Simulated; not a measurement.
**TaN: response to strain**

TaN is deformed so: equal xy, yz and zx engineering shear strains of +2 %. What stress and forces result, by LAPW, PAW and all-electron datasets made for the crystal?

Method: DFT PBEsol, scalar-relativistic.

## 1. Starting point

Symmetry: Fm-3m, No. 225, cubic system. The conventional cell has a = 4.358 Å, b = 4.358 Å, c = 4.358 Å, α = 90.00°, β = 90.00°, γ = 90.00°. Around Ta (site symmetry m-3m) lie 6 N at 2.18 Å. N (site symmetry m-3m) is surrounded by 6 Ta at 2.18 Å.

As a file:

```cif
data_structure
_symmetry_space_group_name_H-M 'Fm-3m'
_symmetry_Int_Tables_number 225
_cell_length_a 4.3580
_cell_length_b 4.3580
_cell_length_c 4.3580
_cell_angle_alpha 90.000
_cell_angle_beta 90.000
_cell_angle_gamma 90.000
_cell_volume 82.77
loop_
_atom_site_label
_atom_site_type_symbol
_atom_site_symmetry_multiplicity
_atom_site_Wyckoff_symbol
_atom_site_fract_x
_atom_site_fract_y
_atom_site_fract_z
_atom_site_occupancy
Ta1 Ta 4 b 0.50000 0.00000 0.00000 1
N1 N 4 a 0.00000 0.00000 0.00000 1
```

The file gives the conventional cell by its symmetry; the runs use the cell typed in the input.

Atoms are numbered in the order of the input: Ta1, N2.

## 2. The deformed structure

Space group Fm-3m before, R-3m after.

## 3. LAPW, all electrons

input.yaml

```yaml
crystal:
  lattice:
    - [0.04358, 2.20079, 2.20079]
    - [2.20079, 0.04358, 2.20079]
    - [2.20079, 2.20079, 0.04358]
  atoms:
    - { symbol: Ta, position: [0.5, 0.5, 0.5] }
    - { symbol: "N", position: [0.0, 0.0, 0.0] }
kpoints:
  mp_grid: { grid: [9, 9, 9] }
  band_path:
    path:
      - [0.0, 0.0, 0.0]
      - [0.5, 0.5, 0.5]
      - [0.2451701269, 0.5, 0.7548298731]
      - [-0.2451701269, 0.2451701269, 0.5]
      - [0.0, 0.0, 0.5]
      - [0.0, 0.0, 0.0]
      - [-0.3725850634, 0.0, 0.3725850634]
      - [0.0, 0.3725850634, 0.6274149366]
      - [0.0, 0.5, 0.5]
    npoints: 5
scf:
  occupations: { method: fermi_dirac, width: 0.02 }
hamiltonian:
  xc: pbesol
  pseudopotentials: { kind: all_electron, lapw: { basis_error: 0.0005 } }
output:
  forces: true
  stress: true
  eigenvalues: true
```

Command:

```sh
$ dft run input.yaml --threads 1 --pin off --max-ram 3072MiB --backend cpu --events-out ev --progress --plain --runs-dir out
```

Standard output (excerpt; [...] marks lines left out):

```text
LAPW: plane waves up to 10.201 Å⁻¹, error target 5.0e-4 eV per atom; small_component_spin mean_spin; N in spheres of 0.923 Å, 7 of its electrons in bands, Dirac shells []; Ta in spheres of 1.256 Å, 43 of its electrons in bands, Dirac shells []
[...]
Pseudopotentials: kind: all_electron
Pseudopotential: Ta, LAPW, valence charge 43, Koelling and Harmon's equation, gaussian nucleus
Pseudopotential: N, LAPW, valence charge 7, Koelling and Harmon's equation, gaussian nucleus
Functional definition: PBEsol
[...]
Crystal: 2 atoms, lattice volume = 20.686 Å³
Basis set: ecut = 396.50080108638986 eV, 345 PW (Γ), FFT grids on a1−a3, a2−a3, a3, exchange–correlation at level 2
Bands: 30, of which v1, the nominal top of the filled ones, is band 25 counted from 1 (24 counted from 0)
Symmetry: 12 space group operations
Space group: R-3m (ITA 166), of the structure as read, at distance tolerance 2.7e-5 Å
k-points: 85 of 729
[...]
SCF iter   1: F=—  HF=-425931.733282 eV  |F-HF|=—  |Δ(HF+E_count)|=         —  Δρ=1.26e-1  dr2=3.90e0  ethr=7.80e-3  ⟨swp⟩=2.0  Hψ=16225  notcnv=0
[...]
the basis was enlarged: its passes take 999.2 KiB over the memory plan, 1 of 1 planned eigensolver slots
[...]
SCF iter  10: F=-425930.058985 eV  HF=-425930.058985 eV  |F-HF|=5.53e-9  |Δ(HF+E_count)|=   1.13e-7  Δρ=7.16e-6  dr2=9.22e-9  ethr=6.42e-10  ⟨swp⟩=2.0  Hψ=7667  notcnv=0
[...]
NSCF: frozen V_eff on 41 k-points
SCF converged after 10 iterations
Free energy (F): -425930.058985 eV
[...]
E sigma→0 (E₀):  -425930.058465 eV
Entropy (-TS):   -0.001041 eV (-0.520 meV/atom)
Fermi energy:    27.473939 eV
[...]
--- Forces (eV/Å), atoms counted from 1 ---
  atom   1  Ta    -0.00000000    -0.00000000    -0.00000000
  atom   2  N      0.00000000     0.00000000     0.00000000
[...]
--- Stress (GPa, compression-positive) ---
        4.504476      -1.186461      -1.186461
       -1.186461       4.504476      -1.186461
       -1.186461      -1.186461       4.504476
  P = ⅓ Tr σ = 4.5045 GPa (45.045 kbar)
--- Band table (eV; the first three rows and the last of 85) ---
[...]
```

It took 30 s on 1 thread of Arm Neoverse V2, shared host; peak memory 0.47 GiB.

This run gives: pressure 4.50 GPa; no gap.

## 4. Frozen-core PAW

input.yaml

```yaml
crystal:
  lattice:
    - [0.04358, 2.20079, 2.20079]
    - [2.20079, 0.04358, 2.20079]
    - [2.20079, 2.20079, 0.04358]
  atoms:
    - { symbol: Ta, position: [0.5, 0.5, 0.5] }
    - { symbol: "N", position: [0.0, 0.0, 0.0] }
kpoints:
  mp_grid: { grid: [9, 9, 9] }
scf:
  occupations: { method: fermi_dirac, width: 0.02 }
hamiltonian:
  xc: pbesol
  pseudopotentials: { kind: paw }
output:
  forces: true
  stress: true
  eigenvalues: true
  efg: { contact_densities: true }
```

Command:

```sh
$ dft run input.yaml --threads 1 --pin off --max-ram 3072MiB --backend cpu --events-out ev --progress --plain --runs-dir out
```

Standard output (excerpt; [...] marks lines left out):

```text
Ta: output.efg is read without spin–orbit coupling, which moves field gradients at and beside such atoms by some per cent and up to a factor of two; PAW files take it under magnetization.noncollinear and magnetization.spin_orbit
[...]
Pseudopotentials: kind: paw
Pseudopotential: Ta, paw, valence charge 13, recommended cutoff 420 eV (normal)
Pseudopotential: N, paw, valence charge 5, recommended cutoff 420 eV (normal)
[... 1 set-up line as earlier in the session ...]
[...]
Crystal: 2 atoms, lattice volume = 20.686 Å³
Basis set: ecut = 420 eV, 411 PW (Γ), exchange–correlation on 48×48×48 points (8 copies of the dense FFT grid, shifted against one another)
Bands: 13, of which v1, the nominal top of the filled ones, is band 9 counted from 1 (8 counted from 0)
[... 2 set-up lines as earlier in the session ...]
k-points: 85 of 729
[...]
--- Forces (eV/Å), atoms counted from 1 ---
  atom   1  Ta     0.00000000     0.00000000     0.00000000
  atom   2  N     -0.00000000     0.00000000    -0.00000000
[...]
--- Stress (GPa, compression-positive) ---
        4.550012      -1.188542      -1.188542
       -1.188542       4.550012      -1.188542
       -1.188542      -1.188542       4.550012
  P = ⅓ Tr σ = 4.5500 GPa (45.500 kbar)
--- PAW observables at the nuclei: V_zz in 10²¹ V/m², potentials from the cell's mean, atoms counted from 1 ---
  atom   1  Ta V_zz =    +0.204245   η = 0.0000   by run symmetry: allowed
            electrostatic potential = -14502.485988 V   contact ρ = 8144102.165486 e/Å³
  atom   2  N  V_zz =    +0.199778   η = 0.0000   by run symmetry: allowed
            electrostatic potential = -530.525233 V   contact ρ = 1403.577192 e/Å³
--- Band table (eV; the first three rows and the last of 85) ---
  k-point 0: bands = ["-47.1760", "-13.4620", "-13.3931", "-13.3931", "3.1667", "18.1892", "18.3671", "18.3671", "19.6501", "20.1391", "20.1391", "22.2475", "22.2475"]
[...]
```

Wall time 3 s (1 thread of Arm Neoverse V2, shared host); peak memory 0.35 GiB.

Result: pressure 4.55 GPa; no gap; Vzz Ta1 0.20 (η = 0.00), N2 0.20 (η = 0.00) (10²¹ V/m²).

## 5. Datasets made for this crystal

Changes to input.yaml since step 4:

```diff
@@ -14,3 +14,3 @@
   xc: pbesol
-  pseudopotentials: { kind: paw }
+  pseudopotentials: { kind: all_electron, datasets: crystal }
 output:
```

Command:

```sh
$ dft run input.yaml --threads 1 --pin off --max-ram 3072MiB --backend cpu --events-out ev --progress --plain --runs-dir out
```

Standard output (excerpt; [...] marks lines left out):

```text
[...]
band count auto-derived: 22 (N_el = 32.0; filled up to band 16; 20 by the electrons, moments and atoms)
Ta: output.efg is read without spin–orbit coupling, which moves field gradients at and beside such atoms by some per cent and up to a factor of two; PAW files take it under magnetization.noncollinear and magnetization.spin_orbit
[...]
[... 1 set-up line as earlier in the session ...]
Pseudopotential: Ta, paw, valence charge 27, recommended cutoff 480 eV (normal), Koelling and Harmon's equation, gaussian nucleus
Pseudopotential: N, paw, valence charge 5, recommended cutoff 480 eV (normal), Koelling and Harmon's equation, gaussian nucleus
[... 1 set-up line as earlier in the session ...]
[...]
Crystal: 2 atoms, lattice volume = 20.686 Å³
Basis set: ecut = 480 eV, 531 PW (Γ), exchange–correlation on 48×48×48 points (8 copies of the dense FFT grid, shifted against one another)
[...]
  atom   1  Ta     0.00000000     0.00000000     0.00000000
  atom   2  N     -0.00000000     0.00000000    -0.00000000
[...]
--- Stress (GPa, compression-positive) ---
        4.503541      -1.186522      -1.186522
       -1.186522       4.503541      -1.186522
       -1.186522      -1.186522       4.503541
  P = ⅓ Tr σ = 4.5035 GPa (45.035 kbar)
--- PAW observables at the nuclei: V_zz in 10²¹ V/m², potentials from the cell's mean, atoms counted from 1 ---
  atom   1  Ta V_zz =    +0.285847   η = 0.0000   by run symmetry: allowed
            electrostatic potential = -14499.496541 V   contact ρ = 8140121.169053 e/Å³
  atom   2  N  V_zz =    +0.196496   η = 0.0000   by run symmetry: allowed
            electrostatic potential = -529.737134 V   contact ρ = 1403.831605 e/Å³
--- Band table (eV; the first three rows and the last of 85) ---
  k-point 0: bands = ["-41.7654", "-8.0506", "-7.9827", "-7.9827", "6.4670", "6.4688", "6.4688", "6.5109", "6.5472", "6.5472", "6.5531", "8.5923", "23.6302", "23.8076", "23.8076", "25.0744", "25.5628", "25.5628", "27.6663", "27.6663", "29.3988"]
[...]
```

It took 16 s on 1 thread of Arm Neoverse V2, shared host; peak memory 0.59 GiB.

Result: pressure 4.50 GPa; no gap; Vzz Ta1 0.29 (η = 0.00), N2 0.20 (η = 0.00) (10²¹ V/m²).

## 6. Side by side

Stress (GPa, compression positive):

```csv
method,xx,yy,zz,yz,xz,xy
LAPW,4.50,4.50,4.50,-1.19,-1.19,-1.19
PAW,4.55,4.55,4.55,-1.19,-1.19,-1.19
crystal datasets,4.50,4.50,4.50,-1.19,-1.19,-1.19
```

| method | pressure (GPa) | Vzz Ta1 (10²¹ V/m²) | Vzz N2 (10²¹ V/m²) | SCF cycles, all passes |
| --- | --- | --- | --- | --- |
| LAPW | 4.50 | – | – | 10 |
| PAW | 4.55 | 0.20 | 0.20 | 6 |
| crystal datasets | 4.50 | 0.29 | 0.20 | 9 |

## 7. Results

```
                                 quantity                                           value
                                 pressure  LAPW 4.50, PAW 4.55, crystal datasets 4.50 GPa
largest shear or deviatoric stress (LAPW)                                        1.19 GPa
```

What this shows: The largest part of the stress beyond the pressure is 1.19 GPa in size; the atoms are carried along and not relaxed. No run of the undeformed cell stands beside it, so the pressure holds what the given cell had before the change. PAW: stress within 0.05 GPa of LAPW. Crystal datasets: stress within 0.01 GPa of LAPW. Spin-orbit coupling is left out, though the cell holds Ta; in elements this heavy it can shift bands and gaps by tenths of an eV.
